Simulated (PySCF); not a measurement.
# CF3CH2CN: NMR shifts at several levels of theory

How much do the NMR shifts of CF3CH2CN (`N#CCC(F)(F)F`) depend on the level of theory, and what does each level cost?

Programs: PySCF 2.14.0, with density-fitted response routines of our own. Each step states its level of theory. These are calculated values for one molecule in the gas phase, unless marked as measured. Atoms count from 0, in the outputs and in this text.

**Experimental background.**

G. Saielli, R. Bini, A. Bagno, Computational 19F NMR. 2. Organic compounds, RSC Adv. 2014, ESI (exp. from Berger-Braun-Kalinowski 1994 and Everett 1995) reports: ¹⁹F shift of F4, F5, F6 against CFCl3 (phase not stated) -66.8 ppm.

The results are compared with them further down.

### 1 The starting structure

9 atoms, charge 0, multiplicity 1; geometry from: GFN2-xTB.

Bonds of the start (Å): N0–C1 1.14, C1–C2 1.45, C2–C3 1.53, C3–F4 1.34, C3–F5 1.34, C3–F6 1.34, C2–H7 1.09, C2–H8 1.09.

### 2 Relaxing the molecule at PBE0-D3(BJ)/def2-SVP

What the job is given:

```
{"job": {"xc": "PBE0", "basis": "def2-SVP", "d3": "d3bj", "grid": 1, "kind": "geom"}, "charge": 0, "multiplicity": 1}
N      2.614661     0.099760    -0.004362
C      1.502474     0.348893    -0.030283
C      0.091891     0.667081    -0.065744
C     -0.754659    -0.596238     0.050658
F     -0.546099    -1.243794     1.200231
F     -2.061611    -0.296970     0.006701
F     -0.523132    -1.460836    -0.940834
H     -0.158879     1.327399     0.769808
H     -0.151084     1.160699    -1.011353
```

What it wrote:

```text
step   0  E = -468.96357253  max force = 0.039771
step   1  E = -468.96300165  max force = 0.016257
step   2  E = -468.96463588  max force = 0.006518
step   3  E = -468.96502509  max force = 0.001889
step   4  E = -468.96505748  max force = 0.001029
step   5  E = -468.96507404  max force = 0.000800
step   6  E = -468.96508347  max force = 0.001300
step   7  E = -468.96508877  max force = 0.000825
step   8  E = -468.96509189  max force = 0.000461
step   9  E = -468.96509367  max force = 0.000381
optimisation converged
```

It took 33 s on 1 thread, shared host.

Relaxation path: (the energy doesn't fall at every step)

| step | energy from step 0 (eV) | largest force component (eV/Å) |
| --- | --- | --- |
| 0 | 0.0000 | 2.0451 |
| 1 | 0.0155 | 0.8360 |
| 2 | -0.0289 | 0.3352 |
| 3 | -0.0395 | 0.0971 |
| 4 | -0.0404 | 0.0529 |
| 5 | -0.0409 | 0.0411 |
| 6 | -0.0411 | 0.0668 |
| 7 | -0.0413 | 0.0424 |
| 8 | -0.0413 | 0.0237 |
| 9 | -0.0414 | 0.0196 |

Close pairs (by a distance rule), those that changed most:

| bond | before (Å) | after (Å) | change (Å) |
| --- | --- | --- | --- |
| N0–C1 | 1.140 | 1.156 | +0.016 |
| C3–F5 | 1.341 | 1.333 | -0.008 |
| C1–C2 | 1.446 | 1.454 | +0.008 |
| C3–F4 | 1.336 | 1.329 | -0.007 |
| C2–H8 | 1.094 | 1.100 | +0.006 |
| C2–H7 | 1.094 | 1.100 | +0.006 |
| C3–F6 | 1.336 | 1.330 | -0.006 |
| C2–C3 | 1.525 | 1.519 | -0.006 |

The final coordinates are the input of the step that follows.

| at the end point | value |
| --- | --- |
| point group (found at 0.08 Å tolerance) | Cs |
| rotational constants (GHz, main isotopes) | 5.268, 1.780, 1.752 |
| dipole moment (D) | 3.18 |

### 3 Shielding tensors: BLYP/pcSseg-2

What the job is given:

```
{"job": {"kind": "nmr", "xc": "BLYP", "basis": "pcSseg-2", "pop": false}, "charge": 0, "multiplicity": 1}
N      2.559038    -0.205521     0.685122
C      1.467340     0.129639     0.507747
C      0.094512     0.561706     0.298802
C     -0.746843    -0.453827    -0.455880
F     -0.811660    -1.610420     0.195519
F     -1.987071     0.015231    -0.593426
F     -0.253988    -0.686531    -1.668959
H     -0.387154     0.747933     1.270498
H      0.082452     1.504090    -0.269190
```

Level: GIAO BLYP/pcSseg-2 NMR shielding, non-relativistic, gas phase.

What it wrote:

```text
coarse grid: 8824 points
cycle   1  E = -469.7425760626  dE =  1.056e+00  |g| = 1.056e+00  |ddm| = 2.170e+00
cycle   2  E = -468.9129052648  dE =  8.297e-01  |g| = 2.384e+00  |ddm| = 2.020e+00
cycle   3  E = -469.8579971914  dE = -9.451e-01  |g| = 5.590e-01  |ddm| = 1.661e+00
cycle   4  E = -469.9225026094  dE = -6.451e-02  |g| = 1.281e-01  |ddm| = 3.243e-01
cycle   5  E = -469.9252440024  dE = -2.741e-03  |g| = 5.309e-02  |ddm| = 1.228e-01
cycle   6  E = -469.9258478237  dE = -6.038e-04  |g| = 7.434e-03  |ddm| = 4.172e-02
cycle   7  E = -469.9258580705  dE = -1.025e-05  |g| = 2.318e-03  |ddm| = 6.853e-03
cycle   8  E = -469.9258590270  dE = -9.565e-07  |g| = 7.750e-04  |ddm| = 2.003e-03
final grid: 90176 points
cycle   9  E = -469.9263980684  dE = -1.109e-04  |g| = 8.235e-03  |ddm| = 4.790e-02
cycle  10  E = -469.9263739738  dE =  2.409e-05  |g| = 1.476e-02  |ddm| = 1.214e-02
cycle  11  E = -469.9264089529  dE = -3.498e-05  |g| = 2.197e-03  |ddm| = 7.271e-03
cycle  12  E = -469.9264096369  dE = -6.841e-07  |g| = 1.244e-03  |ddm| = 1.993e-03
cycle  13  E = -469.9264099374  dE = -3.004e-07  |g| = 3.183e-04  |ddm| = 6.879e-04
cycle  14  E = -469.9264099586  dE = -2.126e-08  |g| = 6.545e-05  |ddm| = 2.140e-04
cycle  15  E = -469.9264099593  dE = -6.440e-10  |g| = 2.973e-05  |ddm| = 5.683e-05
converged SCF energy = -469.9264099593

GIAO shielding tensors (ppm)
atom      isotropic    diamagn.    paramagn.     s11        s22        s33       span
  0 N      -50.192     332.982    -383.173   -234.868   -217.408    301.702    536.570
  1 C       61.108     261.705    -200.597    -52.797    -52.432    288.553    341.350
  2 C      147.478     244.338     -96.861    130.125    142.347    169.961     39.836
  3 C       36.784     237.654    -200.870     29.580     38.825     41.946     12.367
  4 F      235.438     469.941    -234.504    153.295    235.321    317.696    164.401
  5 F      231.529     468.739    -237.210    149.614    225.646    319.328    169.714
  6 F      235.184     469.900    -234.716    152.734    234.505    318.315    165.581
  7 H       28.439      29.289      -0.850     24.436     28.373     32.507      8.071
  8 H       28.450      29.267      -0.817     24.461     28.360     32.529      8.068
```

Run time: 35 s. Hardware: 1 thread, shared host.

Shifts follow as δ = σ(reference) − σ, with reference shieldings (ppm) from runs at the same level and on the same kind of geometry: ¹H TMS 31.38, ¹³C TMS 175.0, ¹⁹F CFCl3 143.1, ¹⁵N NH3 257.5. The references are single molecules in the gas phase, so shifts against H2O, NH3, PH3, H3PO4 or CFCl3 are not on the usual liquid scales and can be off by tens of ppm. Atoms listed in one row are averaged.

| atoms | environment | σ (ppm) | δ (ppm) | measured |
| --- | --- | --- | --- | --- |
| C3 | CF3 carbon | 36.8 | 138.2 | – |
| C1 | nitrile carbon | 61.1 | 113.9 | – |
| C2 | sp3 CH2 α to a nitrile | 147.5 | 27.5 | – |
| H7, H8 | hydrogen on an sp3 CH2 α to a nitrile | 28.44 | 2.93 | – |
| N0 | nitrile nitrogen | -50.2 | 307.7 | – |
| F4, F5, F6 | fluorine of a CF3 group | 234.1 | -90.9 | -66.8 |

Measured values: G. Saielli, R. Bini, A. Bagno, Computational 19F NMR. 2. Organic compounds, RSC Adv. 2014, ESI (exp. from Berger-Braun-Kalinowski 1994 and Everett 1995), against CFCl3.

### 4 NMR shieldings: BHandHLYP/pcSseg-2

Same as in step 3 but for these lines:

```diff
@@ -1,2 +1,2 @@
-{"job": {"kind": "nmr", "xc": "BLYP", "basis": "pcSseg-2", "pop": false}, "charge": 0, "multiplicity": 1}
+{"job": {"kind": "nmr", "xc": "BHandHLYP", "basis": "pcSseg-2", "pop": false}, "charge": 0, "multiplicity": 1}
 N      2.559038    -0.205521     0.685122
```

With the program's defaults for keys left out, this is: GIAO BHandHLYP/pcSseg-2 NMR shielding, non-relativistic, gas phase.

What it wrote:

```text
coarse grid: 8824 points
cycle   1  E = -469.5753591618  dE =  1.275e+00  |g| = 1.039e+00  |ddm| = 2.159e+00
cycle   2  E = -469.4255470634  dE =  1.498e-01  |g| = 1.422e+00  |ddm| = 1.156e+00
cycle   3  E = -469.7696046727  dE = -3.441e-01  |g| = 1.980e-01  |ddm| = 7.496e-01
cycle   4  E = -469.7763052752  dE = -6.701e-03  |g| = 8.404e-02  |ddm| = 1.315e-01
cycle   5  E = -469.7777131469  dE = -1.408e-03  |g| = 1.195e-02  |ddm| = 5.481e-02
cycle   6  E = -469.7777376956  dE = -2.455e-05  |g| = 2.380e-03  |ddm| = 7.701e-03
cycle   7  E = -469.7777389831  dE = -1.287e-06  |g| = 6.401e-04  |ddm| = 2.510e-03
final grid: 90176 points
cycle   8  E = -469.7778227721  dE = -3.238e-05  |g| = 2.961e-03  |ddm| = 2.206e-02
cycle   9  E = -469.7778226401  dE =  1.320e-07  |g| = 3.115e-03  |ddm| = 3.014e-03
cycle  10  E = -469.7778241842  dE = -1.544e-06  |g| = 6.381e-04  |ddm| = 1.604e-03
cycle  11  E = -469.7778242450  dE = -6.080e-08  |g| = 3.634e-04  |ddm| = 5.226e-04
cycle  12  E = -469.7778242701  dE = -2.509e-08  |g| = 5.715e-05  |ddm| = 2.043e-04
cycle  13  E = -469.7778242707  dE = -6.336e-10  |g| = 9.719e-06  |ddm| = 3.736e-05
converged SCF energy = -469.7778242707

GIAO shielding tensors (ppm)
atom      isotropic    diamagn.    paramagn.     s11        s22        s33       span
  0 N      -56.778     330.986    -387.764   -247.136   -226.194    302.997    550.133
  1 C       63.599     264.872    -201.273    -51.509    -51.040    293.346    344.856
  2 C      158.579     242.227     -83.648    143.346    152.854    179.538     36.193
  3 C       57.446     237.546    -180.100     56.356     56.743     59.239      2.883
  4 F      267.830     468.433    -200.603    183.237    269.957    350.295    167.058
  5 F      265.159     467.562    -202.404    180.753    262.984    351.738    170.984
  6 F      267.581     468.391    -200.809    182.733    269.176    350.835    168.102
  7 H       28.606      28.439       0.167     24.304     28.073     33.441      9.137
  8 H       28.616      28.413       0.203     24.326     28.059     33.464      9.138
```

Run time: 27 s. Hardware: 1 thread, shared host.

This run: δ C3 126.8, C1 120.7, C2 25.7, N0 316.6, H7 2.84 ppm (means over like atoms).

### 5 Nuclear shieldings: PBE0/STO-3G

Same as in step 4 but for these lines:

```diff
@@ -1,2 +1,2 @@
-{"job": {"kind": "nmr", "xc": "BHandHLYP", "basis": "pcSseg-2", "pop": false}, "charge": 0, "multiplicity": 1}
+{"job": {"kind": "nmr", "xc": "PBE0", "basis": "STO-3G", "pop": true}, "charge": 0, "multiplicity": 1}
 N      2.559038    -0.205521     0.685122
```

Method: GIAO PBE0/STO-3G NMR shielding, non-relativistic, gas phase.

What it wrote:

```text
coarse grid: 8824 points
cycle   1  E = -462.6679568203  dE =  1.414e+00  |g| = 8.966e-01  |ddm| = 4.235e+00
cycle   2  E = -462.3513898157  dE =  3.166e-01  |g| = 1.436e+00  |ddm| = 2.535e+00
cycle   3  E = -462.8806843618  dE = -5.293e-01  |g| = 3.614e-01  |ddm| = 1.711e+00
cycle   4  E = -462.9149839043  dE = -3.430e-02  |g| = 1.869e-02  |ddm| = 3.608e-01
cycle   5  E = -462.9150662185  dE = -8.231e-05  |g| = 8.550e-03  |ddm| = 3.370e-02
cycle   6  E = -462.9150878260  dE = -2.161e-05  |g| = 1.184e-03  |ddm| = 1.264e-02
cycle   7  E = -462.9150882063  dE = -3.803e-07  |g| = 2.667e-04  |ddm| = 1.487e-03
final grid: 90176 points
cycle   8  E = -462.8693211361  dE = -6.027e-06  |g| = 2.580e-03  |ddm| = 1.024e-02
cycle   9  E = -462.8693205504  dE =  5.857e-07  |g| = 3.046e-03  |ddm| = 6.504e-03
cycle  10  E = -462.8693227363  dE = -2.186e-06  |g| = 1.157e-03  |ddm| = 3.780e-03
cycle  11  E = -462.8693230773  dE = -3.410e-07  |g| = 3.476e-05  |ddm| = 1.117e-03
cycle  12  E = -462.8693230777  dE = -4.669e-10  |g| = 1.576e-05  |ddm| = 7.859e-05
converged SCF energy = -462.8693230777

GIAO shielding tensors (ppm)
atom      isotropic    diamagn.    paramagn.     s11        s22        s33       span
  0 N       67.810     319.845    -252.035    -57.461    -53.124    314.014    371.474
  1 C      144.750     264.996    -120.246     72.003     72.162    290.085    218.082
  2 C      213.855     245.149     -31.293    201.753    213.766    226.048     24.294
  3 C      139.792     253.277    -113.486    116.022    150.864    152.490     36.468
  4 F      392.713     454.083     -61.370    345.580    408.567    423.993     78.413
  5 F      389.146     453.415     -64.269    346.899    407.690    412.849     65.951
  6 F      392.378     454.068     -61.690    345.857    407.977    423.298     77.441
  7 H       30.352      29.151       1.201     24.793     28.657     37.608     12.815
  8 H       30.361      29.133       1.228     24.802     28.648     37.634     12.832
```

Wall time 2.1 s (1 thread, shared host).

In short: δ C3 94.9, C1 89.9, C2 20.8, N0 226.9, H7 2.25 ppm (means over like atoms).

### 6 Nuclear shieldings: PBE0/6-31G

Same as in step 5 but for these lines:

```diff
@@ -1,2 +1,2 @@
-{"job": {"kind": "nmr", "xc": "PBE0", "basis": "STO-3G", "pop": true}, "charge": 0, "multiplicity": 1}
+{"job": {"kind": "nmr", "xc": "PBE0", "basis": "6-31G", "pop": true}, "charge": 0, "multiplicity": 1}
 N      2.559038    -0.205521     0.685122
```

Method: GIAO PBE0/6-31G NMR shielding, non-relativistic, gas phase.

What it wrote:

```text
coarse grid: 8824 points
cycle   1  E = -468.9871381686  dE =  1.337e+00  |g| = 9.646e-01  |ddm| = 3.194e+00
cycle   2  E = -468.5865875138  dE =  4.006e-01  |g| = 1.740e+00  |ddm| = 2.341e+00
cycle   3  E = -469.1715150716  dE = -5.849e-01  |g| = 3.114e-01  |ddm| = 1.593e+00
cycle   4  E = -469.1915958258  dE = -2.008e-02  |g| = 5.651e-02  |ddm| = 2.509e-01
cycle   5  E = -469.1922445603  dE = -6.487e-04  |g| = 1.419e-02  |ddm| = 6.085e-02
cycle   6  E = -469.1922923574  dE = -4.780e-05  |g| = 1.589e-03  |ddm| = 1.535e-02
cycle   7  E = -469.1922928933  dE = -5.360e-07  |g| = 5.874e-04  |ddm| = 2.024e-03
final grid: 90176 points
cycle   8  E = -469.1773481972  dE = -1.692e-05  |g| = 6.498e-03  |ddm| = 1.696e-02
cycle   9  E = -469.1773433707  dE =  4.827e-06  |g| = 8.587e-03  |ddm| = 1.272e-02
cycle  10  E = -469.1773567660  dE = -1.340e-05  |g| = 1.004e-03  |ddm| = 7.027e-03
cycle  11  E = -469.1773569313  dE = -1.654e-07  |g| = 5.174e-04  |ddm| = 1.141e-03
cycle  12  E = -469.1773569891  dE = -5.779e-08  |g| = 6.389e-05  |ddm| = 4.083e-04
cycle  13  E = -469.1773569899  dE = -7.901e-10  |g| = 2.237e-05  |ddm| = 6.477e-05
converged SCF energy = -469.1773569899

GIAO shielding tensors (ppm)
atom      isotropic    diamagn.    paramagn.     s11        s22        s33       span
  0 N      -15.671     333.274    -348.945   -187.775   -167.906    308.669    496.444
  1 C       89.146     262.675    -173.529    -12.230    -12.179    291.846    304.076
  2 C      172.355     248.356     -76.002    155.271    166.950    194.843     39.572
  3 C       72.784     238.419    -165.635     68.298     73.963     76.091      7.794
  4 F      264.513     474.360    -209.846    188.627    266.582    338.330    149.703
  5 F      264.345     472.939    -208.594    188.466    260.939    343.630    155.163
  6 F      264.190     474.323    -210.134    187.981    265.860    338.728    150.747
  7 H       29.759      27.530       2.229     25.205     29.383     34.689      9.484
  8 H       29.768      27.507       2.261     25.226     29.370     34.707      9.481
```

It took 4.3 s on 1 thread, shared host.

In short: δ C3 126.8, C1 110.4, C2 27.2, N0 276.4, H7 2.85 ppm (means over like atoms).

### 7 Nuclear shieldings: PBE0/6-31G*

Same as in step 6 but for these lines:

```diff
@@ -1,2 +1,2 @@
-{"job": {"kind": "nmr", "xc": "PBE0", "basis": "6-31G", "pop": true}, "charge": 0, "multiplicity": 1}
+{"job": {"kind": "nmr", "xc": "PBE0", "basis": "6-31G*", "pop": true}, "charge": 0, "multiplicity": 1}
 N      2.559038    -0.205521     0.685122
```

Method: GIAO PBE0/6-31G* NMR shielding, non-relativistic, gas phase.

What it wrote:

```text
coarse grid: 8824 points
cycle   1  E = -469.1438445956  dE =  1.163e+00  |g| = 9.678e-01  |ddm| = 3.210e+00
cycle   2  E = -468.7817308334  dE =  3.621e-01  |g| = 1.697e+00  |ddm| = 1.831e+00
cycle   3  E = -469.3023529785  dE = -5.206e-01  |g| = 2.956e-01  |ddm| = 1.325e+00
cycle   4  E = -469.3201715578  dE = -1.782e-02  |g| = 7.038e-02  |ddm| = 2.420e-01
cycle   5  E = -469.3211780526  dE = -1.006e-03  |g| = 1.469e-02  |ddm| = 6.482e-02
cycle   6  E = -469.3212289694  dE = -5.092e-05  |g| = 2.196e-03  |ddm| = 1.391e-02
cycle   7  E = -469.3212299560  dE = -9.866e-07  |g| = 5.851e-04  |ddm| = 2.041e-03
final grid: 90176 points
cycle   8  E = -469.3057357910  dE = -2.351e-05  |g| = 6.951e-03  |ddm| = 1.722e-02
cycle   9  E = -469.3057298985  dE =  5.892e-06  |g| = 9.371e-03  |ddm| = 1.146e-02
cycle  10  E = -469.3057450639  dE = -1.517e-05  |g| = 1.184e-03  |ddm| = 6.219e-03
cycle  11  E = -469.3057453086  dE = -2.447e-07  |g| = 5.535e-04  |ddm| = 1.286e-03
cycle  12  E = -469.3057453743  dE = -6.570e-08  |g| = 9.513e-05  |ddm| = 4.234e-04
cycle  13  E = -469.3057453762  dE = -1.865e-09  |g| = 2.053e-05  |ddm| = 7.805e-05
cycle  14  E = -469.3057453762  dE = -8.936e-11  |g| = 4.169e-06  |ddm| = 1.969e-05
converged SCF energy = -469.3057453762

GIAO shielding tensors (ppm)
atom      isotropic    diamagn.    paramagn.     s11        s22        s33       span
  0 N       -9.199     340.175    -349.374   -176.078   -160.036    308.517    484.595
  1 C       91.045     256.630    -165.585     -8.497     -8.467    290.099    298.596
  2 C      168.949     253.263     -84.314    153.088    164.559    189.200     36.113
  3 C       73.759     237.551    -163.791     68.759     75.325     77.194      8.435
  4 F      276.027     472.502    -196.475    204.265    278.863    344.953    140.689
  5 F      274.844     471.140    -196.296    203.771    270.905    349.854    146.083
  6 F      275.739     472.474    -196.736    203.671    278.201    345.344    141.672
  7 H       29.463      28.268       1.195     25.468     29.229     33.692      8.224
  8 H       29.475      28.240       1.235     25.495     29.216     33.713      8.217
```

Wall time 6.6 s (1 thread, shared host).

Key values: δ C3 120.4, C1 103.1, C2 25.2, N0 268.6, H7 2.49 ppm (means over like atoms).

### 8 NMR shieldings: PBE0/6-311+G(2d,p)

Same as in step 7 but for these lines:

```diff
@@ -1,2 +1,2 @@
-{"job": {"kind": "nmr", "xc": "PBE0", "basis": "6-31G*", "pop": true}, "charge": 0, "multiplicity": 1}
+{"job": {"kind": "nmr", "xc": "PBE0", "basis": "6-311+G(2d,p)", "pop": true}, "charge": 0, "multiplicity": 1}
 N      2.559038    -0.205521     0.685122
```

Method: GIAO PBE0/6-311+G(2d,p) NMR shielding, non-relativistic, gas phase.

What it wrote:

```text
coarse grid: 8824 points
cycle   1  E = -469.2844271368  dE =  1.177e+00  |g| = 9.633e-01  |ddm| = 3.050e+00
cycle   2  E = -468.9182823444  dE =  3.661e-01  |g| = 1.729e+00  |ddm| = 1.602e+00
cycle   3  E = -469.4333263590  dE = -5.150e-01  |g| = 2.982e-01  |ddm| = 1.007e+00
cycle   4  E = -469.4501029910  dE = -1.678e-02  |g| = 8.346e-02  |ddm| = 1.972e-01
cycle   5  E = -469.4514710467  dE = -1.368e-03  |g| = 1.795e-02  |ddm| = 6.227e-02
cycle   6  E = -469.4515344700  dE = -6.342e-05  |g| = 2.306e-03  |ddm| = 1.301e-02
cycle   7  E = -469.4515354910  dE = -1.021e-06  |g| = 6.114e-04  |ddm| = 2.309e-03
final grid: 90176 points
cycle   8  E = -469.4636962703  dE = -5.007e-05  |g| = 4.636e-03  |ddm| = 5.294e-02
cycle   9  E = -469.4636951340  dE =  1.136e-06  |g| = 5.496e-03  |ddm| = 6.962e-03
cycle  10  E = -469.4637007110  dE = -5.577e-06  |g| = 1.011e-03  |ddm| = 3.362e-03
cycle  11  E = -469.4637008228  dE = -1.117e-07  |g| = 5.665e-04  |ddm| = 8.938e-04
cycle  12  E = -469.4637008831  dE = -6.032e-08  |g| = 1.824e-04  |ddm| = 3.822e-04
cycle  13  E = -469.4637008896  dE = -6.459e-09  |g| = 2.420e-05  |ddm| = 1.088e-04
cycle  14  E = -469.4637008897  dE = -1.064e-10  |g| = 7.410e-06  |ddm| = 2.122e-05
converged SCF energy = -469.4637008897

GIAO shielding tensors (ppm)
atom      isotropic    diamagn.    paramagn.     s11        s22        s33       span
  0 N      -39.702     320.953    -360.654   -221.121   -202.917    304.932    526.053
  1 C       71.147     269.096    -197.949    -38.829    -38.369    290.639    329.467
  2 C      161.143     239.569     -78.427    145.375    156.179    181.874     36.500
  3 C       60.246     246.105    -185.860     55.872     60.928     63.937      8.066
  4 F      253.793     464.841    -211.048    172.386    254.915    334.078    161.692
  5 F      250.651     463.357    -212.706    169.630    247.502    334.822    165.192
  6 F      253.541     464.815    -211.274    171.854    254.125    334.643    162.789
  7 H       28.606      27.139       1.467     24.420     28.277     33.121      8.701
  8 H       28.617      27.152       1.465     24.442     28.264     33.144      8.702
```

It took 17 s on 1 thread, shared host.

In short: δ C3 126.2, C1 115.3, C2 25.3, N0 301.6, H7 2.90 ppm (means over like atoms).

### 9 Run by run: NMR shifts

Shifts (ppm), means over like atoms, with basis size and wall time (the measured row can stand on another reference than the computed rows):

| run | C3 | C1 | C2 | H7 | N0 | F4 | functions | time |
| --- | --- | --- | --- | --- | --- | --- | --- | --- |
| BLYP/pcSseg-2 | 138.2 | 113.9 | 27.5 | 2.93 | 307.7 | -90.9 | 280 | 35 s |
| BHandHLYP/pcSseg-2 | 126.8 | 120.7 | 25.7 | 2.84 | 316.6 | -64.8 | 280 | 27 s |
| PBE0/STO-3G | 94.9 | 89.9 | 20.8 | 2.25 | 226.9 | -87.0 | 37 | 2.1 s |
| PBE0/6-31G | 126.8 | 110.4 | 27.2 | 2.85 | 276.4 | -87.0 | 67 | 4.3 s |
| PBE0/6-31G* | 120.4 | 103.1 | 25.2 | 2.49 | 268.6 | -76.6 | 102 | 6.6 s |
| PBE0/6-311+G(2d,p) | 126.2 | 115.3 | 25.3 | 2.90 | 301.6 | -77.9 | 201 | 17 s |
| measured | – | – | – | – | – | -66.8 | – | – |

Measured: G. Saielli, R. Bini, A. Bagno, Computational 19F NMR. 2. Organic compounds, RSC Adv. 2014, ESI (exp. from Berger-Braun-Kalinowski 1994 and Everett 1995).

### 10 Summary of results

| quantity | value |
| --- | --- |
| point group | Cs |
| rotational constants (main isotopes) | 5.27, 1.78, 1.75 GHz |
| ¹³C shifts against TMS (BLYP/pcSseg-2) | 138.2, 113.9, 27.5 ppm |
| ¹H shifts against TMS (BLYP/pcSseg-2, means over atoms taken as alike) | 2.93 ppm |
| ¹⁵N shifts against NH3 (BLYP/pcSseg-2) | 307.7 ppm |
| ¹⁹F shifts against CFCl3 (BLYP/pcSseg-2, means over atoms taken as alike) | -90.9 ppm |
| measured, and computed on the same scale | F4 δ -66.8, -90.9 ppm |
| range of the shift of N0 | 226.9 to 316.6 ppm |
| property runs in this session | 6, of which 0 failed and 1 gave unsound results |

In words: Single values in the summary come from the first run of each kind that ended normally (BLYP/pcSseg-2), which need not be the best level. Over 9 steps the energy fell by 0.041 eV; of the close pairs, N0–C1 changed most, 1.140 to 1.156 Å. At BLYP/pcSseg-2: Shielding is most anisotropic at N0 (span 537 ppm, paramagnetic term -383 ppm). The one measured ¹⁹F shift is missed by -24.1 ppm (computed less measured, unscaled). Vibration, temperature and solvent are missing from the calculation, and it holds one conformer, so part of the miss against the measured shifts is not the functional's. Across the 6 runs the shift of N0 moves most, between 226.9 (PBE0/STO-3G) and 316.6 ppm (BHandHLYP/pcSseg-2). A minimal basis is unusable for shieldings, so that end is no result. For the one measured ¹⁹F shift, BHandHLYP/pcSseg-2 misses least (2.0 ppm, 27 s) and BLYP/pcSseg-2 most (24.1 ppm, 35 s); the quickest, PBE0/STO-3G, misses by 20.2 ppm in 2.1 s. One molecule ranks no method: errors cancel, and vibration and temperature are missing from all runs.
